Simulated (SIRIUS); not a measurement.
## Pb: equation of state with RPBE

Pb:

```
Pb
1.0
     0.00000    2.47502    2.47502
     2.47502    0.00000    2.47502
     2.47502    2.47502    0.00000
Pb
1
Direct
  0.00000 0.00000 0.00000
```

```
Program             : SIRIUS 7.12.0
Task                : equation of state
Functional          : RPBE
Potentials or basis : all-electron FP-LAPW
Cutoff              : 157 eV
Basis               : apw+lo standard
k mesh              : 9 × 9 × 9
Occupations         : fermi-dirac, width 0.05 eV
Spin                : no spin polarisation
```

| Property | Result |
| --- | --- |
| Equilibrium volume | 33.04 Å³/atom (rough: see the caveat) |
| Bulk modulus | 38 GPa (rough) |

Energy against volume, from the lowest point:
```csv
volume (Å³/atom),energy (meV/atom)
28.503,92.25
29.110,65.92
29.716,44.69
30.323,27.47
30.929,14.78
31.535,6.12
32.142,0.00
```

All runs of the series together: 5.4 min on 1 thread of Arm Neoverse V1, on a shared host.

Caveat: the minimum lies near or beyond the end of the volumes run; the basis cutoff falls short for Ag, Pd and Pb here, so volumes come out up to a per cent or two small and moduli rough. The run has no spin-orbit coupling, so splittings on Pb are missing.
